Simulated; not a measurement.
# C24H14S5: single points with varied inputs

Aim: run C24H14S5 under a spread of inputs, and see what each costs and gives.

The runs use an electronic-structure code, Gaussian basis; the settings change from run to run.

## (1) The relaxed structure

The geometry comes from an earlier relaxation with PBE-D4/def2-SVP; it is a stationary point, not always the lowest conformer.

SMILES `Sc1sc(-c2sc(-c3sc(S)c4ccccc34)c3ccccc23)c2ccccc12`, 43 atoms, charge 0, spin multiplicity 1.

Atoms are counted from 1 here; the program's logs count them from 0.

Bond lengths: S1–C2 1.760 Å, S1–H30 1.371 Å, C2–S3 1.734 Å, C2–C29 1.409 Å, S3–C4 1.740 Å, C4–C5 1.443 Å, C4–C24 1.418 Å, C5–S6 1.739 Å, C5–C23 1.417 Å, S6–C7 1.739 Å, C7–C8 1.443 Å, C7–C18 1.417 Å, C8–S9 1.740 Å, C8–C17 1.418 Å, S9–C10 1.734 Å, C10–S11 1.759 Å, C10–C12 1.409 Å, S11–H31 1.371 Å and more. Angles: C2–S1–H30 98.2°, S1–C2–S3 121.4°, S1–C2–C29 127.8°, S3–C2–C29 110.7°, C2–S3–C4 93.9°, S3–C4–C5 120.3°, S3–C4–C24 110.1°, C5–C4–C24 129.6°, C4–C5–S6 120.0°, C4–C5–C23 129.9°, S6–C5–C23 110.1°, C5–S6–C7 94.2°, S6–C7–C8 120.0°, S6–C7–C18 110.2°, C8–C7–C18 129.9°, C7–C8–S9 120.3°, C7–C8–C17 129.6°, S9–C8–C17 110.1° and more.

## (2) r2SCAN50/6-31++G**

Options: atoms shaken by 0.08 Å, density fitting with def2-universal-jkfit, D4 dispersion, high accuracy.

in.yaml

```yaml
crystal:
  periodic: [false, false, false]
  atoms:
    - {symbol: S, position_ang: [-6.189922, 1.207982, 3.364091]}
    - {symbol: C, position_ang: [-4.830046, 0.902865, 1.946647]}
    - {symbol: S, position_ang: [-3.296975, 1.383626, 2.220245]}
    - {symbol: C, position_ang: [-2.676556, 0.423965, 0.930196]}
    - {symbol: C, position_ang: [-1.431278, 0.552052, 0.620003]}
    - {symbol: S, position_ang: [-0.110037, 0.605954, 1.802815]}
    - {symbol: C, position_ang: [1.254891, 0.539216, 0.613279]}
    - {symbol: C, position_ang: [2.632533, 0.643648, 0.870621]}
    - {symbol: S, position_ang: [3.041192, 1.695079, 2.302508]}
    - {symbol: C, position_ang: [4.771864, 1.219772, 2.203804]}
    - {symbol: S, position_ang: [5.910107, 1.925141, 3.434639]}
    - {symbol: C, position_ang: [5.053818, 0.348758, 1.127861]}
    - {symbol: C, position_ang: [6.290689, -0.306990, 0.961399]}
    - {symbol: C, position_ang: [6.237347, -1.138342, -0.076616]}
    - {symbol: C, position_ang: [5.040131, -1.501182, -0.865676]}
    - {symbol: C, position_ang: [3.843756, -1.054125, -0.455216]}
    - {symbol: C, position_ang: [3.578316, 0.053316, 0.503651]}
    - {symbol: C, position_ang: [0.710495, 0.688860, -0.899952]}
    - {symbol: C, position_ang: [1.460561, 0.912220, -1.938074]}
    - {symbol: C, position_ang: [0.623281, 1.096436, -3.298612]}
    - {symbol: C, position_ang: [-0.720390, 0.979119, -3.168946]}
    - {symbol: C, position_ang: [-1.449885, 0.616783, -2.036758]}
    - {symbol: C, position_ang: [-0.698942, 0.662720, -0.761168]}
    - {symbol: C, position_ang: [-3.812247, -0.383039, 0.149046]}
    - {symbol: C, position_ang: [-3.501907, -1.280853, -0.792666]}
    - {symbol: C, position_ang: [-4.769391, -1.894264, -1.133552]}
    - {symbol: C, position_ang: [-6.096597, -1.716158, -0.370261]}
    - {symbol: C, position_ang: [-6.174435, -0.805102, 0.484477]}
    - {symbol: C, position_ang: [-4.926998, -0.181092, 1.026235]}
    - {symbol: H, position_ang: [-6.489487, 2.443779, 2.624574]}
    - {symbol: H, position_ang: [5.859708, 0.991884, 4.557222]}
    - {symbol: H, position_ang: [7.016806, 0.053872, 1.463588]}
    - {symbol: H, position_ang: [7.142379, -1.581542, -0.285860]}
    - {symbol: H, position_ang: [5.093675, -2.281658, -1.723290]}
    - {symbol: H, position_ang: [2.811958, -1.323798, -1.007953]}
    - {symbol: H, position_ang: [2.704581, 0.840084, -2.059367]}
    - {symbol: H, position_ang: [1.320500, 1.267416, -3.970021]}
    - {symbol: H, position_ang: [-1.164800, 1.034102, -4.198594]}
    - {symbol: H, position_ang: [-2.432522, 0.654303, -1.913761]}
    - {symbol: H, position_ang: [-2.699105, -1.584179, -1.351587]}
    - {symbol: H, position_ang: [-4.708721, -2.756260, -1.691437]}
    - {symbol: H, position_ang: [-6.926641, -2.423538, -0.743022]}
    - {symbol: H, position_ang: [-7.168982, -0.659221, 1.046769]}
basis:
  gaussian: {orbitals: "6-31++G**", fitting: {mean_field: def2-universal-jkfit}}
hamiltonian: {xc: {name: r2SCAN50}, dispersion: d4}
accuracy: high
```

The run is started by

```sh
dft run in.yaml --threads 2 --pin off --events-out ev --progress --plain --max-ram 22528MiB --backend cuda --devices 0, --max-vram 18GiB
```

The log of the run:

```text
Functional definition: r2SCAN50
  name "r2SCAN50"
  cite "Bursch, Neugebauer, Ehlert & Grimme, J. Chem. Phys. 156, 134105 (2022) doi:10.1063/5.0086040"
  cite "Furness, Kaplan, Ning, Perdew & Sun, J. Phys. Chem. Lett. 11, 8208 (2020) doi:10.1021/acs.jpclett.0c02405"
  cite "Furness, Kaplan, Ning, Perdew & Sun, J. Phys. Chem. Lett. 11, 9248 (2020) doi:10.1021/acs.jpclett.0c03077"
  parent r2scan
  parameter a = 0.5
  parameter k0 = 0.174
  parameter k1 = 0.065
  parameter a1 = 4.9479
  exchange = (1 - a)*r2scan_x(k0 = k0, k1 = k1, a1 = a1) + a*exact_x
  correlation = r2scan_c
2692 factors; integrals over basis functions are off by at most 3.6e-1 eV
mean field evaluation 1: about -79215.0571 eV, gradient 1.2e2 eV
mean field evaluation 2: about -79158.8307 eV, gradient 1.8e2 eV
mean field evaluation 4: about -79252.3842 eV, gradient 1.9e1 eV
mean field evaluation 8: about -79253.3522 eV, gradient 4.8e-1 eV
mean field evaluation 16: about -79253.3562 eV, gradient 4.0e-3 eV
mean field evaluation 32: about -79253.3562 eV, gradient 1.2e-7 eV
mean field -79253.35617579 eV, -2912.5071196059 hartree, gradient 9.7e-8 eV, S^2 0.000000; 0 other end points of the search recorded, 2 dependent functions left out
reference -79253.35617849 eV, -2912.5071197054 hartree; 119, 119 occupied and 534, 534 virtual orbitals, 2692 factors
Total energy: -79254.22309431 eV, -2912.5389782739 hartree
```

Run time: 27 s. Hardware: 1 × H100 (card shared with other runs) with 2 threads of AMD EPYC 7R13, shared host.

## (3) rPW86-PBE/pcseg-2

Options: atoms shaken by 0.15 Å, density fitting with def2-universal-jkfit, a grid of angular degree 11, finite nuclei, a point charge of 0.50 e beside it.

in.yaml

```yaml
crystal:
  periodic: [false, false, false]
  atoms:
    - {symbol: S, position_ang: [-6.207979, 1.199690, 2.952282]}
    - {symbol: C, position_ang: [-4.761665, 0.763015, 1.871507]}
    - {symbol: S, position_ang: [-3.528834, 1.658252, 2.201385]}
    - {symbol: C, position_ang: [-2.611906, 0.212191, 0.880786]}
    - {symbol: C, position_ang: [-1.247827, 0.534871, 0.335767]}
    - {symbol: S, position_ang: [0.016942, 0.332098, 1.654773]}
    - {symbol: C, position_ang: [1.084346, 0.427555, 0.606108]}
    - {symbol: C, position_ang: [2.761207, 0.566811, 1.056717]}
    - {symbol: S, position_ang: [3.239655, 1.717161, 2.180314]}
    - {symbol: C, position_ang: [4.681899, 1.125528, 2.328141]}
    - {symbol: S, position_ang: [5.903899, 2.177629, 3.545398]}
    - {symbol: C, position_ang: [4.696823, 0.184530, 1.457627]}
    - {symbol: C, position_ang: [6.048697, -0.155809, 0.983544]}
    - {symbol: C, position_ang: [6.148463, -1.298461, 0.085211]}
    - {symbol: C, position_ang: [5.126035, -1.525334, -0.729462]}
    - {symbol: C, position_ang: [3.723696, -0.971410, -0.274025]}
    - {symbol: C, position_ang: [3.981031, 0.081171, 0.369603]}
    - {symbol: C, position_ang: [0.737811, 0.645325, -0.833963]}
    - {symbol: C, position_ang: [1.228052, 1.022643, -1.906441]}
    - {symbol: C, position_ang: [0.611834, 0.892027, -3.317887]}
    - {symbol: C, position_ang: [-0.384014, 0.794634, -3.173983]}
    - {symbol: C, position_ang: [-1.352105, 0.660628, -2.105551]}
    - {symbol: C, position_ang: [-0.789046, 0.657054, -0.715946]}
    - {symbol: C, position_ang: [-3.690565, -0.504747, 0.160174]}
    - {symbol: C, position_ang: [-3.658202, -1.269847, -0.730855]}
    - {symbol: C, position_ang: [-4.810162, -1.972045, -1.185551]}
    - {symbol: C, position_ang: [-6.095998, -1.834053, -0.552772]}
    - {symbol: C, position_ang: [-6.222119, -0.930531, 0.625130]}
    - {symbol: C, position_ang: [-5.055263, -0.297301, 1.139025]}
    - {symbol: H, position_ang: [-6.559008, 2.535940, 2.784257]}
    - {symbol: H, position_ang: [6.049355, 1.269216, 4.364876]}
    - {symbol: H, position_ang: [6.923657, 0.026119, 1.581777]}
    - {symbol: H, position_ang: [7.360878, -1.692289, -0.677377]}
    - {symbol: H, position_ang: [4.803137, -2.321355, -1.569792]}
    - {symbol: H, position_ang: [2.904136, -1.247024, -1.167800]}
    - {symbol: H, position_ang: [2.593892, 1.019079, -1.787976]}
    - {symbol: H, position_ang: [1.131063, 1.370431, -4.102800]}
    - {symbol: H, position_ang: [-1.417974, 0.845294, -4.002994]}
    - {symbol: H, position_ang: [-2.444900, 0.574232, -1.991609]}
    - {symbol: H, position_ang: [-2.609922, -1.878337, -1.394430]}
    - {symbol: H, position_ang: [-4.653831, -2.854310, -1.928187]}
    - {symbol: H, position_ang: [-7.082407, -2.499965, -0.896302]}
    - {symbol: H, position_ang: [-7.135369, -0.742408, 1.165906]}
basis:
  gaussian: {orbitals: pcseg-2, fitting: {mean_field: def2-universal-jkfit}, final_grid: {core_spheres: 5, valence_spheres: 4, degree: 11}, nuclear_model: gaussian, point_charges: [{charge: 0.50, position_ang: [10.802, 0.446, -0.310]}]}
hamiltonian: {xc: {name: rPW86-PBE}}
scf: {omitted_lower_state_checks: [starts]}
output: {forces: true}
```

The command is unchanged.

The log of the run:

```text
Functional definition: rPW86-PBE
  name "rPW86-PBE"
  cite "Murray, Lee & Langreth, J. Chem. Theory Comput. 5, 2754 (2009) doi:10.1021/ct900365q"
  cite "Perdew, Burke & Ernzerhof, Phys. Rev. Lett. 77, 3865 (1996) doi:10.1103/PhysRevLett.77.3865"
  parent pbe
  exchange = rpw86_x
  correlation = pbe_c
these checks for a lower state are left out or cut short: starts
2692 factors; integrals over basis functions are off by at most 1.3e0 eV
mean field evaluation 1: about -79189.1243 eV, gradient 2.5e2 eV
mean field evaluation 2: about -68101.3867 eV, gradient 1.5e3 eV
mean field evaluation 4: about -79142.9605 eV, gradient 2.4e2 eV
mean field evaluation 8: about -79377.8735 eV, gradient 7.8e0 eV
mean field -79378.73692994 eV, -2917.1147773349 hartree, gradient 2.5e-5 eV, S^2 0.000000; 0 other end points of the search recorded, 0 dependent functions left out
the calculation of the forces begins
reference -79378.73726898 eV, -2917.1147897944 hartree; 119, 119 occupied and 967, 967 virtual orbitals, 2692 factors
Total energy: -79378.73726898 eV, -2917.1147897944 hartree
Atom 0 at    -6.207979     1.199690     2.952282 Å, force    -0.804111     0.240663     0.865344 eV/Å
Atom 1 at    -4.761665     0.763015     1.871507 Å, force    -6.864288     0.661466     2.834086 eV/Å
Atom 2 at    -3.528834     1.658252     2.201385 Å, force     5.362849    -0.363864    -1.624913 eV/Å
Atom 3 at    -2.611906     0.212191     0.880786 Å, force     0.299299     1.053712    -1.623695 eV/Å
Atom 4 at    -1.247827     0.534871     0.335767 Å, force    -9.987788    -2.605203    18.601054 eV/Å
Atom 5 at     0.016942     0.332098     1.654773 Å, force    -5.951762    -0.361051     4.334553 eV/Å
Atom 6 at     1.084346     0.427555     0.606108 Å, force    11.927302     1.627791    -5.789732 eV/Å
Atom 7 at     2.761207     0.566811     1.056717 Å, force    -5.588683     2.205440    -3.025460 eV/Å
Atom 8 at     3.239655     1.717161     2.180314 Å, force    -6.451918     3.169879     1.623291 eV/Å
Atom 9 at     4.681899     1.125528     2.328141 Å, force     3.314407     4.062352     6.225337 eV/Å
Atom 10 at     5.903899     2.177629     3.545398 Å, force    -1.516242     1.446856    -4.506214 eV/Å
Atom 11 at     4.696823     0.184530     1.457627 Å, force    13.701582    -2.909885    -1.825300 eV/Å
Atom 12 at     6.048697    -0.155809     0.983544 Å, force     1.232673    -4.358055     0.611622 eV/Å
Atom 13 at     6.148463    -1.298461     0.085211 Å, force     5.213067     2.121204    -1.679989 eV/Å
Atom 14 at     5.126035    -1.525334    -0.729462 Å, force    -7.779097    -3.576751    -2.029638 eV/Å
Atom 15 at     3.723696    -0.971410    -0.274025 Å, force     3.111279    -8.048719   -10.784777 eV/Å
Atom 16 at     3.981031     0.081171     0.369603 Å, force   -10.356532     3.850160     3.895976 eV/Å
Atom 17 at     0.737811     0.645325    -0.833963 Å, force    -5.836974    -1.649615     8.866943 eV/Å
Atom 18 at     1.228052     1.022643    -1.906441 Å, force    10.527134     0.555348    -7.147827 eV/Å
Atom 19 at     0.611834     0.892027    -3.317887 Å, force    47.193813     6.747671    -2.387672 eV/Å
Atom 20 at    -0.384014     0.794634    -3.173983 Å, force   -55.301817    -5.439646     3.695666 eV/Å
Atom 21 at    -1.352105     0.660628    -2.105551 Å, force     1.181852    -0.115830     4.034371 eV/Å
Atom 22 at    -0.789046     0.657054    -0.715946 Å, force     7.564364     1.180611   -19.433349 eV/Å
Atom 23 at    -3.690565    -0.504747     0.160174 Å, force     0.402980    12.220020    16.256685 eV/Å
Atom 24 at    -3.658202    -1.269847    -0.730855 Å, force     1.815473   -13.698930   -14.477398 eV/Å
Atom 25 at    -4.810162    -1.972045    -1.185551 Å, force    -0.864486    -1.942376    -0.190069 eV/Å
Atom 26 at    -6.095998    -1.834053    -0.552772 Å, force    -1.518787     0.286576     1.362110 eV/Å
Atom 27 at    -6.222119    -0.930531     0.625130 Å, force     1.049273    -1.646622    -1.602783 eV/Å
Atom 28 at    -5.055263    -0.297301     1.139025 Å, force     2.240251    -1.772448    -6.000917 eV/Å
Atom 29 at    -6.559008     2.535940     2.784257 Å, force     0.715776    -0.635978    -0.412979 eV/Å
Atom 30 at     6.049355     1.269216     4.364876 Å, force     0.333544    -3.060010     2.731224 eV/Å
Atom 31 at     6.923657     0.026119     1.581777 Å, force     0.405317     0.526348     0.268220 eV/Å
Atom 32 at     7.360878    -1.692289    -0.677377 Å, force    -2.894374     1.188020     2.770497 eV/Å
Atom 33 at     4.803137    -2.321355    -1.569792 Å, force     2.113834     1.496568     1.829032 eV/Å
Atom 34 at     2.904136    -1.247024    -1.167800 Å, force     1.654307     1.280465     3.109174 eV/Å
Atom 35 at     2.593892     1.019079    -1.787976 Å, force    -3.684855     0.399040    -0.883531 eV/Å
Atom 36 at     1.131063     1.370431    -4.102800 Å, force     1.081035    -0.249467    -0.993919 eV/Å
Atom 37 at    -1.417974     0.845294    -4.002994 Å, force     3.189451    -0.018373     0.368059 eV/Å
Atom 38 at    -2.444900     0.574232    -1.991609 Å, force     0.525391     0.147474    -1.738435 eV/Å
Atom 39 at    -2.609922    -1.878337    -1.394430 Å, force    -2.561075     2.410519     2.131220 eV/Å
Atom 40 at    -4.653831    -2.854310    -1.928187 Å, force    -0.406048     1.876023     1.065876 eV/Å
Atom 41 at    -7.082407    -2.499965    -0.896302 Å, force     2.805812     1.975811     0.848672 eV/Å
Atom 42 at    -7.135369    -0.742408     1.165906 Å, force    -0.558483    -0.269897    -0.172095 eV/Å
Dipole moment:    -0.634199     0.025807    -0.056590 e Å
Checks for a lower state left out: starts
```

It took 16 s on 1 × H100 (card shared with other runs) with 2 threads of AMD EPYC 7R13, shared host.

Largest force 55.691 eV/Å, dipole 3.06 D.

## (4) CAM-B3LYP/def2-SVP

Options: multiplicity 3, density fitting with def2-universal-jkfit, D4 dispersion, the search for lower states set to off.

in.yaml

```yaml
crystal:
  periodic: [false, false, false]
  atoms:
    - {symbol: S, position_ang: [-6.157122, 1.296676, 3.200827]}
    - {symbol: C, position_ang: [-4.908661, 0.805393, 2.062336]}
    - {symbol: S, position_ang: [-3.281925, 1.389197, 2.199850]}
    - {symbol: C, position_ang: [-2.694424, 0.415481, 0.883035]}
    - {symbol: C, position_ang: [-1.305432, 0.477510, 0.495469]}
    - {symbol: S, position_ang: [-0.062369, 0.469458, 1.710841]}
    - {symbol: C, position_ang: [1.238623, 0.596592, 0.564594]}
    - {symbol: C, position_ang: [2.603603, 0.663528, 1.027686]}
    - {symbol: S, position_ang: [3.024252, 1.681994, 2.373686]}
    - {symbol: C, position_ang: [4.703507, 1.253659, 2.327600]}
    - {symbol: S, position_ang: [5.856905, 1.984283, 3.436854]}
    - {symbol: C, position_ang: [4.956842, 0.348245, 1.277779]}
    - {symbol: C, position_ang: [6.208788, -0.235154, 0.917766]}
    - {symbol: C, position_ang: [6.252851, -1.161662, -0.107513]}
    - {symbol: C, position_ang: [5.062714, -1.553335, -0.798121]}
    - {symbol: C, position_ang: [3.835118, -0.996022, -0.483759]}
    - {symbol: C, position_ang: [3.755226, -0.009700, 0.546062]}
    - {symbol: C, position_ang: [0.724039, 0.641666, -0.754803]}
    - {symbol: C, position_ang: [1.451352, 0.839256, -1.968185]}
    - {symbol: C, position_ang: [0.764790, 0.941043, -3.165127]}
    - {symbol: C, position_ang: [-0.662194, 0.873376, -3.204114]}
    - {symbol: C, position_ang: [-1.400356, 0.704523, -2.046296]}
    - {symbol: C, position_ang: [-0.725512, 0.573388, -0.794327]}
    - {symbol: C, position_ang: [-3.748532, -0.366809, 0.345714]}
    - {symbol: C, position_ang: [-3.678378, -1.355165, -0.683038]}
    - {symbol: C, position_ang: [-4.825343, -2.037602, -1.051125]}
    - {symbol: C, position_ang: [-6.079208, -1.776739, -0.414066]}
    - {symbol: C, position_ang: [-6.179553, -0.850353, 0.607352]}
    - {symbol: C, position_ang: [-5.014066, -0.134070, 1.017517]}
    - {symbol: H, position_ang: [-6.603978, 2.408765, 2.534557]}
    - {symbol: H, position_ang: [5.914083, 0.966938, 4.353665]}
    - {symbol: H, position_ang: [7.111600, 0.065321, 1.470702]}
    - {symbol: H, position_ang: [7.213488, -1.617325, -0.392261]}
    - {symbol: H, position_ang: [5.127091, -2.317217, -1.587782]}
    - {symbol: H, position_ang: [2.922031, -1.313687, -1.007022]}
    - {symbol: H, position_ang: [2.546102, 0.929844, -1.938038]}
    - {symbol: H, position_ang: [1.322214, 1.099180, -4.100754]}
    - {symbol: H, position_ang: [-1.180267, 0.980100, -4.169178]}
    - {symbol: H, position_ang: [-2.498756, 0.690711, -2.076618]}
    - {symbol: H, position_ang: [-2.714237, -1.575562, -1.162689]}
    - {symbol: H, position_ang: [-4.773373, -2.803451, -1.839881]}
    - {symbol: H, position_ang: [-6.971231, -2.336478, -0.735244]}
    - {symbol: H, position_ang: [-7.130313, -0.655808, 1.126025]}
basis:
  gaussian: {orbitals: def2-SVP, fitting: {mean_field: def2-universal-jkfit}}
magnetization: {spin_polarized: true, initial_magnetization: 2}
hamiltonian: {xc: {name: CAM-B3LYP}, dispersion: d4}
scf: {lower_state_search: off}
```

Same command.

The log of the run (excerpt; [...] marks lines left out):

```text
Functional definition: CAM-B3LYP
  name "CAM-B3LYP"
  cite "Yanai, Tew & Handy, Chem. Phys. Lett. 393, 51 (2004) doi:10.1016/j.cplett.2004.06.011"
  cite "Iikura, Tsuneda, Yanai & Hirao, J. Chem. Phys. 115, 3540 (2001) doi:10.1063/1.1383587"
  cite "Becke, Phys. Rev. A 38, 3098 (1988) doi:10.1103/PhysRevA.38.3098"
  cite "Lee, Yang & Parr, Phys. Rev. B 37, 785 (1988) doi:10.1103/PhysRevB.37.785"
  cite "Vosko, Wilk & Nusair, Can. J. Phys. 58, 1200 (1980) doi:10.1139/p80-159"
[...]
  # Exact exchange under (alpha + beta erf(omega r))/r, Becke's under what is left of 1/r.
[...]
2692 factors; integrals over basis functions are off by at most 3.4e-1 eV
2692 factors; integrals over basis functions are off by at most 4.6e-7 eV
[...]
mean field -79241.78829209 eV, -2912.0820077212 hartree, gradient 9.6e-6 eV, S^2 2.159503; 0 other end points of the search recorded, 0 dependent functions left out
reference -79241.78855679 eV, -2912.0820174488 hartree; 120, 118 occupied and 376, 378 virtual orbitals, 2692 factors
Total energy: -79243.84238502 eV, -2912.1574942440 hartree
Checks for a lower state left out: stability, starts, cluster_reference, orbital_swaps, neighbouring_geometries, increment
```

It took 18 s on 1 × H100 (card shared with other runs) with 2 threads of AMD EPYC 7R13, shared host.

⟨S²⟩ 2.160. The spin excess of 0.16 shows a contaminated determinant.

[end of part 1 of 2]
